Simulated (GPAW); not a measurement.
Runs of GPAW 26.7.0 on SnTe3. Symmetry: Fm-3m, No. 225, cubic system. Conventional cell: a = 7.722 Å, b = 7.722 Å, c = 7.722 Å, α = 90.00°, β = 90.00°, γ = 90.00°. Te (site symmetry m-3m) is surrounded by 8 Te at 3.34 Å. Around Te (site symmetry -43m) lie 4 Te at 3.34 Å and 4 Sn at 3.34 Å. Sn (site symmetry m-3m) has 8 Te at 3.34 Å as nearest neighbours. The cell comes from a database or a generator and needn't be the stable form of this composition.

| task | level | potentials or basis | cell | k mesh | cutoff (eV) | maxiter | band path | band points | convergence | optimizer | pressure (GPa) |
| --- | --- | --- | --- | --- | --- | --- | --- | --- | --- | --- | --- |
| band structure | PBEsol | PAW data sets generated in the run's folder for this functional, pw | as given | 6 × 6 × 6 | 600 | 150 | GXWKGLUWLK,UX | 60 | - | - | -3.2 |
| single point | LDA | the program's PAW data sets (release 1.2.1) made for this functional, pw | as given | 5 × 5 × 5 | 450 | 120 | - | - | default | - | -4.5 |
| band structure | PBE | GPAW PAW data sets (gpaw-data 1.2.1), pw | as given | 6 × 6 × 6 | 600 | 150 | GXWKGLUWLK,UX | 60 | - | - | (a) |
| relaxation of cell and atoms | PBEsol+D3(BJ)+ATM | PAW data sets generated in the run's folder for this functional, pw | relaxed | 6 × 6 × 6 | 600 | 150 | - | - | density=1e-05 forces=0.0001 | BFGS | 0.0 |

Alike in all rows: no spin polarisation; smearing fermi-dirac 0.05 eV.

Estimate the missing entries.

(a) -0.3.

Caveats: the cutoff is short for stress and forces, so pressures can be off by a GPa or more (some runs); the real-space grid changes only in steps as the cell moves (some runs); pairwise dispersion overbinds metals, which lowers pressure and volume (some runs).

Not every run made on this cell is shown here.

Timing: 4 timed runs behind this (inputs of 4 atoms) needed 12 s to 2.7 min of wall time each, on one thread of Arm Neoverse V1 or Arm Neoverse V2. For example: LDA single point, 12 s; PBE band structure, 1.7 min; PBEsol band structure, 1.8 min. This isn't a like-for-like benchmark. The hosts were shared, so the times are rough.
